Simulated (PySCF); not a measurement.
# UB3LYP/STO-3G run of SnH2Cl (SMILES [Cl][SnH2])

Aim: the energy change on altering one bond length of SnH2Cl at UB3LYP/STO-3G, from 2 runs. Input form: a Python script.

The calculation is run with PySCF 2.14.0.

7 further runs of the same task are left out: 1 that didn't finish, 6 set aside as unsound or not needed.

**1. The molecule**

SnH2Cl: 4 atoms, total charge 0, spin state doublet. As SMILES, `[Cl][SnH2]`. Geometry: relaxed at PBE0-D4/def2-TZVP.

Bond lengths: Cl1–Sn2 2.343 Å, Sn2–H3 1.723 Å, Sn2–H4 1.723 Å. Angles: Cl1–Sn2–H3 105.0°, Cl1–Sn2–H4 105.0°, H3–Sn2–H4 111.9°.

**2. The energy at UB3LYP/STO-3G**

Contents of mol.xyz:

```xyz
4
ClH2Sn
Cl    -1.882600     0.398400    -0.585000
Sn     0.380000    -0.179600    -0.397100
H      0.412500    -1.500000     0.709600
H      1.145500     1.221000     0.252100
```

Contents of run.py:

```python
from pyscf import gto, dft

system = gto.M(
    atom='mol.xyz',
    charge=0,
    basis='sto-3g',
    max_memory=1860,
    spin=1,
    verbose=3,
)

mf = dft.UKS(system, xc='b3lyp')
mf.conv_tol = 1e-10
mf.grids.level = 5
mf.kernel()
if not mf.converged:
    mf = mf.newton().run(mf.mo_coeff, mf.mo_occ)

energy = mf.e_tot
print(f'total energy: {energy:.8f} hartree')
```

Started as:

```console
OMP_NUM_THREADS=1 python run.py
```

The log of the run:

```text
WARN: HOMO -0.468983600984414 >= LUMO -0.4689836009844

converged SCF energy = -6421.71996248428  <S^2> = 0.75037938  2S+1 = 2.0003793
total energy: -6421.71996248 hartree
```

Run time: 7.8 s. Hardware: 1 thread of Arm Neoverse V2, shared host; peak memory 0.28 GiB.

**3. The distorted shape**

Contents of input.py:

```python
from pyscf import gto, dft

molecule = gto.Mole()
molecule.atom = '''
Cl    -3.631300     3.747155    -3.615167
Sn     0.644395     2.654893    -3.260087
H      0.779512    -2.834589     1.340950
H      2.090980     5.301644    -2.033277
'''
molecule.unit = 'bohr'
molecule.basis = 'sto-3g'
molecule.verbose = 4
molecule.max_memory = 1860
molecule.spin = 1
molecule.build()

mf = dft.UKS(molecule)
mf.xc = 'b3lyp'
mf.grids.level = 5
mf.conv_tol = 1e-10
mf.kernel()
if not mf.converged:
    mf = mf.newton().run(mf.mo_coeff, mf.mo_occ)

energy = mf.e_tot
print('E(%s) = %.9f' % ('B3LYP', energy))
```

Started as:

```console
OMP_NUM_THREADS=1 python input.py
```

The log of the run:

```text
PySCF version 2.14.0

[INPUT] num. atoms = 4
[INPUT] num. electrons = 69
[INPUT] charge = 0
[INPUT] spin (= nelec alpha-beta = 2S) = 1
[INPUT] symmetry False subgroup None
[INPUT] Mole.unit = bohr
[INPUT] Symbol           X                Y                Z      unit          X                Y                Z       unit  Magmom
[INPUT]  1 Cl    -1.921601206014   1.982909031785  -1.913063990070 AA   -3.631300000000   3.747155000000  -3.615167000000 Bohr   0.0
[INPUT]  2 Sn     0.340999148831   1.404908873031  -1.725163746017 AA    0.644395000000   2.654893000000  -3.260087000000 Bohr   0.0
[INPUT]  3 H      0.412499986039  -1.499999901125   0.709600180983 AA    0.779512000000  -2.834589000000   1.340950000000 Bohr   0.0
[INPUT]  4 H      1.106498964490   2.805509185211  -1.075963851888 AA    2.090980000000   5.301644000000  -2.033277000000 Bohr   0.0

nuclear repulsion = 219.02811192047
number of shells = 18
number of NR pGTOs = 114
number of NR cGTOs = 38
basis = sto-3g
ecp = {}

******** <class 'pyscf.dft.uks.UKS'> ********
method = UKS
initial guess = minao
damping factor = 0
level_shift factor = 0
DIIS = <class 'pyscf.scf.diis.CDIIS'>
diis_start_cycle = 1
diis_space = 8
diis_damp = 0
SCF conv_tol = 1e-10
SCF conv_tol_grad = None
SCF max_cycles = 50
direct_scf = True
direct_scf_tol = 1e-13
number electrons alpha = 35  beta = 34
XC library pyscf.dft.libxc version 7.0.0
    S. Lehtola, C. Steigemann, M. J.T. Oliveira, and M. A.L. Marques.,  SoftwareX 7, 1–5 (2018)
XC functionals = b3lyp
    P. J. Stephens, F. J. Devlin, C. F. Chabalowski, and M. J. Frisch.,  J. Phys. Chem. 98, 11623 (1994)
radial grids:
    Treutler-Ahlrichs [JCP 102, 346 (1995); DOI:10.1063/1.469408] (M4) radial grids

becke partition: Becke, JCP 88, 2547 (1988); DOI:10.1063/1.454033
pruning grids: <function nwchem_prune>
grids dens level: 5
symmetrized grids: False
atomic radii adjust function: <function treutler_atomic_radii_adjust>
small_rho_cutoff = 0
Set gradient conv threshold to 1e-05
tot grids = 137136
init E= -6404.77375967839
[... the frontier-level lines of each cycle are left out ...]


cycle= 1 E= -6421.11549131135  delta_E= -16.3  |g|= 0.208  |ddm|= 1.89
cycle= 2 E= -6421.16281533126  delta_E= -0.0473  |g|= 0.202  |ddm|= 2.39
cycle= 3 E= -6421.31188763315  delta_E= -0.149  |g|= 0.265  |ddm|= 2.19
cycle= 4 E= -6421.43849723604  delta_E= -0.127  |g|= 0.223  |ddm|= 0.428
cycle= 5 E= -6421.38461894475  delta_E= 0.0539  |g|= 0.254  |ddm|= 0.248
cycle= 6 E= -6421.46012299482  delta_E= -0.0755  |g|= 0.207  |ddm|= 0.273
cycle= 7 E= -6421.57183131533  delta_E= -0.112  |g|= 0.0511  |ddm|= 0.767
cycle= 8 E= -6421.57838406524  delta_E= -0.00655  |g|= 0.0144  |ddm|= 0.19
cycle= 9 E= -6421.57908387529  delta_E= -0.0007  |g|= 0.00319  |ddm|= 0.0791
cycle= 10 E= -6421.57912155241  delta_E= -3.77e-05  |g|= 0.000945  |ddm|= 0.021
cycle= 11 E= -6421.57912909351  delta_E= -7.54e-06  |g|= 0.000667  |ddm|= 0.011
cycle= 12 E= -6421.57913471916  delta_E= -5.63e-06  |g|= 0.000469  |ddm|= 0.0103
cycle= 13 E= -6421.57914231324  delta_E= -7.59e-06  |g|= 0.00035  |ddm|= 0.0192
cycle= 14 E= -6421.57914857996  delta_E= -6.27e-06  |g|= 6.28e-05  |ddm|= 0.0363
cycle= 15 E= -6421.57914861779  delta_E= -3.78e-08  |g|= 1.32e-05  |ddm|= 0.0021
cycle= 16 E= -6421.57914861888  delta_E= -1.09e-09  |g|= 3.8e-06  |ddm|= 0.000284
cycle= 17 E= -6421.57914861903  delta_E= -1.55e-10  |g|= 1.3e-06  |ddm|= 0.000174
cycle= 18 E= -6421.57914861905  delta_E= -1.46e-11  |g|= 5.49e-07  |ddm|= 6.87e-06
Extra cycle  E= -6421.57914861905  delta_E=    0  |g|= 4.58e-07  |ddm|= 4.04e-06
converged SCF energy = -6421.57914861905  <S^2> = 0.7547164  2S+1 = 2.0047109
E(B3LYP) = -6421.579148619
```

Wall time 14 s (1 thread of Arm Neoverse V2, shared host); peak memory 0.28 GiB.

**4. Results**

At UB3LYP/STO-3G:

```
                                                          quantity           value
                                         first shape: total energy  -6421.71996 Eh
                                        first shape: dipole moment          3.19 D
                   first shape: HOMO energy (highest over α and β)        -3.69 eV
                    first shape: LUMO energy (lowest over α and β)        -0.77 eV
                                                 first shape: ⟨S²⟩           0.750
                                     distorted shape: total energy  -6421.57915 Eh
                                    distorted shape: dipole moment          2.50 D
               distorted shape: HOMO energy (highest over α and β)        -3.36 eV
                distorted shape: LUMO energy (lowest over α and β)        -0.25 eV
                                             distorted shape: ⟨S²⟩           0.755
energy change with the Sn2–H3 bond stretched from 1.723 to 3.791 Å        3.832 eV
```

What this shows: With the Sn2–H3 bond stretched from 1.723 to 3.791 Å the energy rises by 3.83 eV (88 kcal/mol). The first shape isn't relaxed at this level, so the change isn't measured from a minimum. The minimal basis adds a large error of its own. Relativity is left out (first shape) although the molecule holds a heavy atom. Relativity is left out (distorted shape) although the molecule holds a heavy atom.
